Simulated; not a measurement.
**The Ta-Ti system: small convex hull in Python**

Wanted for the Ta-Ti system: a small convex hull.

All numbers are computed with the Python package of the program. Level of theory: DFT LDA, plane waves, PAW.

**1. Starting point**

TaTi3 Fm-3m: It takes space group Fm-3m (No. 225, cubic). Conventional cell: a = 6.533 Å, b = 6.533 Å, c = 6.533 Å, α = 90.00°, β = 90.00°, γ = 90.00°. Ti (site symmetry -43m) is surrounded by 4 Ti at 2.83 Å and 4 Ta at 2.83 Å. Ti (site symmetry m-3m) has 8 Ti at 2.83 Å as nearest neighbours. Ta (site symmetry m-3m) has 8 Ti at 2.83 Å as nearest neighbours.

TaTi Cmmm: Symmetry: Cmmm, No. 65, orthorhombic system. Conventional cell: a = 3.266 Å, b = 4.595 Å, c = 4.684 Å, α = 90.00°, β = 90.00°, γ = 90.00°. Around Ti (site symmetry mmm) lie 4 Ti at 2.82 Å and 4 Ta at 2.86 Å. Around Ta (site symmetry mmm) lie 4 Ta at 2.82 Å and 4 Ti at 2.86 Å.

TaTi3 Pm-3m: It takes space group Pm-3m (No. 221, cubic). The conventional cell has a = 4.133 Å, b = 4.133 Å, c = 4.133 Å, α = 90.00°, β = 90.00°, γ = 90.00°. Around Ti (site symmetry 4/mmm) lie 8 Ti at 2.92 Å and 4 Ta at 2.92 Å. Around Ta (site symmetry m-3m) lie 12 Ti at 2.92 Å.

Ta Im-3m: It takes space group Im-3m (No. 229, cubic). Conventional cell: a = 3.303 Å, b = 3.303 Å, c = 3.303 Å, α = 90.00°, β = 90.00°, γ = 90.00°. Ta (site symmetry m-3m) has 8 Ta at 2.86 Å as nearest neighbours.

Ti P6_3/mmc: Symmetry: P6_3/mmc, No. 194, hexagonal system. Conventional cell: a = 2.950 Å, b = 2.950 Å, c = 4.680 Å, α = 90.00°, β = 90.00°, γ = 120.00°. Ti (site symmetry -6m2) is surrounded by 12 Ti at 2.89 to 2.95 Å.

No structure file is read: the coordinates are typed or built in the script.

**2. Script**

File run_hull.py:

```python
"""Stability of Ta-Ti compounds against each other, after relaxing atoms and volume at fixed cell shape."""

from collections import Counter

import dft as az
import matplotlib.pyplot as plt
import numpy as np

FUNCTIONAL = "lda"
MIXING_BETA = 0.2
MAX_SCF = 60
EXTRA_BANDS = 12
CUTOFF_EV = 520
K_SPACING = 0.26
FILLING = "gaussian"
SMEARING_WIDTH = 0.1

PHASES = {
    "TaTi3 Fm-3m": (
        [[0.0, 3.26653, 3.26653], [3.26653, 0.0, 3.26653], [3.26653, 3.26653, 0.0]],
        [
            ("Ti", [0.25, 0.25, 0.25]),
            ("Ti", [0.75, 0.75, 0.75]),
            ("Ti", [0.5, 0.5, 0.5]),
            ("Ta", [0.0, 0.0, 0.0]),
        ],
    ),
    "TaTi Cmmm": (
        [[1.63288, -2.29749, 0.0], [1.63288, 2.29749, 0.0], [0.0, 0.0, 4.68413]],
        [
            ("Ti", [0.5, 0.5, 0.5]),
            ("Ta", [0.0, 0.0, 0.0]),
        ],
    ),
    "TaTi3 Pm-3m": (
        [[4.13305, 0.0, 0.0], [0.0, 4.13305, 0.0], [0.0, 0.0, 4.13305]],
        [
            ("Ti", [0.0, 0.5, 0.5]),
            ("Ti", [0.5, 0.0, 0.5]),
            ("Ti", [0.5, 0.5, 0.0]),
            ("Ta", [0.0, 0.0, 0.0]),
        ],
    ),
    "Ta": (
        [[-1.65128, 1.65128, 1.65128], [1.65128, -1.65128, 1.65128], [1.65128, 1.65128, -1.65128]],
        [
            ("Ta", [0.0, 0.0, 0.0]),
        ],
    ),
    "Ti": (
        [[2.95, 0.0, 0.0], [-1.475, 2.55477, 0.0], [0.0, 0.0, 4.68]],
        [
            ("Ti", [1 / 3, 2 / 3, 0.25]),
            ("Ti", [2 / 3, 1 / 3, 0.75]),
        ],
    ),
}


def build(vectors, sites):
    crystal = az.Crystal(lattice=az.Lattice.of(vectors))
    for symbol, position in sites:
        crystal = crystal.atom(symbol, position)
    return crystal


def solve(name, crystal):
    calc = (
        crystal.calculation()
        .functional(FUNCTIONAL)
        .mixing("msr1", beta=MIXING_BETA)
        .scf(max_iterations=MAX_SCF, extra_bands=EXTRA_BANDS)
        .basis(CUTOFF_EV)
        .kpoints(spacing=K_SPACING)
        .occupations(FILLING, width=SMEARING_WIDTH)
    )
    calc = calc.relax(force_tolerance=0.01, max_steps=40, fix_cell=["shape"])
    return calc.run()


def counts(outcome):
    return Counter(site.symbol for site in outcome.lattice.sites)

def formation_energy(outcome, mu):
    n = counts(outcome)
    return (outcome.report["energy_sigma0_ev"] - sum(k * mu[element] for element, k in n.items())) / sum(n.values())

phases = {name: build(*cell) for name, cell in PHASES.items()}

done = {}
for name, crystal in phases.items():
    done[name] = solve(name, crystal)
    print(f"{name}: {done[name].report['energy_sigma0_ev']:.4f} eV, {len(done[name].lattice.sites)} atoms")

# energy of one atom in its reference phase
references = {"Ta": "Ta", "Ti": "Ti"}
mu = {element: done[name].report["energy_sigma0_ev"] / len(done[name].lattice.sites) for element, name in references.items()}
points = sorted((counts(o)["Ti"] / len(o.lattice.sites), formation_energy(o, mu), name) for name, o in done.items())

# lower hull by a monotone chain
hull = []
for x, e, _ in points:
    while len(hull) > 1 and (hull[-1][0] - hull[-2][0]) * (e - hull[-2][1]) - (hull[-1][1] - hull[-2][1]) * (x - hull[-2][0]) <= 0:
        hull.pop()
    hull.append((x, e))
rows = [(name, x, e, e - np.interp(x, *zip(*hull))) for x, e, name in points]
print("     phase       x(Ti)  E_form (eV/atom)  above hull (eV/atom)")
for row in rows:
    print(f"{str(row[0]):>10}  {row[1]:10.3f}  {row[2]:16.4f}  {row[3]:20.4f}")
print("on the hull of these phases:", ", ".join(row[0] for row in rows if row[3] < 1e-6))
stable = [row for row in rows if row[3] < 1e-6]
plt.figure(figsize=(4.5, 3.2))
plt.plot([row[1] for row in stable], [row[2] for row in stable], "k-o")
plt.plot([row[1] for row in rows], [row[2] for row in rows], "r.")
plt.xlabel("fraction of Ti")
plt.ylabel("formation energy (eV/atom)")
plt.tight_layout()
plt.savefig("hull.png", dpi=100)
```

**3. What the engine is handed**

The package turns the script's settings into the engine's input (first run):

```yaml
crystal:
  lattice:
    - [0.0, 3.26653, 3.26653]
    - [3.26653, 0.0, 3.26653]
    - [3.26653, 3.26653, 0.0]
  atoms:
    - { symbol: Ti, position: [0.25, 0.25, 0.25] }
    - { symbol: Ti, position: [0.75, 0.75, 0.75] }
    - { symbol: Ti, position: [0.5, 0.5, 0.5] }
    - { symbol: Ta, position: [0.0, 0.0, 0.0] }
basis:
  ecutwfc: 520.0
kpoints:
  mp_grid:
    kspacing: 0.26
hamiltonian:
  xc: lda
scf:
  max_iter: 60
  n_extra_bands: 12
  mixing:
    algorithm: msr1
    beta: 0.2
  occupations:
    method: gaussian
    width: 0.1
relax:
  f_tol: 0.01
  max_steps: 40
  cell:
    fix: [shape]
```

**4. The run**

The run is started by

```
$ python run_hull.py
```

Log:

```text
TaTi3 Fm-3m: -17033.2016 eV, 4 atoms
TaTi Cmmm: -12132.8111 eV, 2 atoms
TaTi3 Pm-3m: -17033.1553 eV, 4 atoms
Ta: -9682.6194 eV, 1 atoms
Ti: -4900.6011 eV, 2 atoms
     phase       x(Ti)  E_form (eV/atom)  above hull (eV/atom)
        Ta       0.000            0.0000                0.0000
 TaTi Cmmm       0.500            0.0545                0.0545
TaTi3 Fm-3m       0.750            0.0799                0.0799
TaTi3 Pm-3m       0.750            0.0914                0.0914
        Ti       1.000            0.0000                0.0000
on the hull of these phases: Ta, Ti
```

It took 66 s on 1 thread of Arm Neoverse V2, shared host; peak memory 0.52 GiB.

**5. The engine's runs**

One row for each of the 5 runs:

```tsv
run	system	space group at the end	energy (eV/atom)	from the elements (meV/atom)	final volume (Å³/atom)	SCF cycles in all	CPU time (s)
1	TaTi3 (4 atoms)	Fm-3m	-4258.3004	79.9	16.10	37	14
2	TaTi (2 atoms)	Cmmm	-6066.4055	54.5	16.51	40	24
3	TaTi3 (4 atoms)	Pm-3m	-4258.2888	91.4	16.36	36	13
4	Ta (1 atom)	Im-3m	-9682.6194	0.0	17.21	28	4.3
5	Ti (2 atoms)	P6_3/mmc	-2450.3006	0.0	16.09	28	8.6
```

Energies are extrapolated to zero smearing width, as in the script. Totals carry meaning only in balanced differences at one level of theory.

**6. Path of the relaxation of run 1**

Relaxation path:

| step | energy from step 1 (eV/cell) | largest force component (eV/Å) | pressure (GPa) | volume (Å³) |
| --- | --- | --- | --- | --- |
| 1 | 0.0000 | 0.0000 | -9.70 | 69.71 |
| 2 | -0.0236 | 0.0000 | 11.23 | 60.00 |
| 3 | -0.1686 | 0.0000 | -0.93 | 64.85 |
| 4 | -0.1699 | 0.0000 | -0.08 | 64.45 |
| 5 | -0.1699 | 0.0000 | 0.00 | 64.41 |
| 6 | -0.1696 | 0.0000 | 0.00 | 64.41 |

Step 1 is the start.

Lengths and angles in the start's conventional setting:

|  | before | after | change |
| --- | --- | --- | --- |
| a (Å) | 6.533 | 6.363 | -2.6 % |
| b (Å) | 6.533 | 6.363 | -2.6 % |
| c (Å) | 6.533 | 6.363 | -2.6 % |
| volume (Å³/atom) | 17.43 | 16.10 | -7.6 % |
| shortest distance (Å) | 2.829 | 2.755 | -2.6 % |
| space group (0.01 Å) | Fm-3m | Fm-3m | same |

The run keeps the 48 symmetry operations of the start, so it could not have lowered the symmetry.

**7. How the relaxation of run 5 went**

Relaxation path:

```
step  E - E(step 1) (eV/cell)  largest force component (eV/Å)  pressure (GPa)  volume (Å³)
   1                   0.0000                          0.0000           -9.81        35.27
   2                  -0.0578                          0.0000            8.09        30.36
   3                  -0.1010                          0.0000           -0.85        32.40
   4                  -0.1016                          0.0000           -0.06        32.19
   5                  -0.1016                          0.0000            0.00        32.18
   6                  -0.1014                          0.0000            0.00        32.18
```

Step 1 is the start.

|  | before | after | change |
| --- | --- | --- | --- |
| a (Å) | 2.950 | 2.861 | -3.0 % |
| b (Å) | 2.950 | 2.861 | -3.0 % |
| c (Å) | 4.680 | 4.539 | -3.0 % |
| volume (Å³/atom) | 17.64 | 16.09 | -8.8 % |
| shortest distance (Å) | 2.894 | 2.807 | -3.0 % |
| space group (0.01 Å) | P6_3/mmc | P6_3/mmc | same |

The run keeps the 24 symmetry operations of the start, so it could not have lowered the symmetry.

**8. Outcome**

| quantity | value |
| --- | --- |
| on the hull of these phases | Ta, Ti |
| runs compared | 5 |
| energy of TaTi3 (run 1) from the elements | 80 meV/atom |
| energy of TaTi (run 2) from the elements | 54 meV/atom |
| energy of TaTi3 (run 3) from the elements | 91 meV/atom |

**Reading.** Among these few phases the hull runs through Ta, Ti; other phases, not tried, may lie lower. No cell tried lies below the elements: the best, TaTi, is 54 meV/atom above them. Temperature and entropy of mixing are left out. In CPU time, run 2 cost about 5.5 times as much as run 4. In run 1, over 4 moves the cell shrank by 7.6 % in volume, and the space group stayed Fm-3m. In run 5, over 4 moves the cell shrank by 8.8 % in volume, and the space group stayed P6_3/mmc. These settings explore the input space; cutoff and mesh may be short of convergence. The free energy holds a sizeable smearing term, which stands for no physical temperature. Only the volume is relaxed, with the cell's shape held, which can hide stresses and change volumes much. Spin-orbit coupling, which matters for elements this heavy, is left out. The cells come from databases of deposited and of computed structures, and not all need be stable phases. Differences under about 15 meV an atom lie within the error of mesh and functional, so such verdicts may flip; only the cells listed enter the hull.
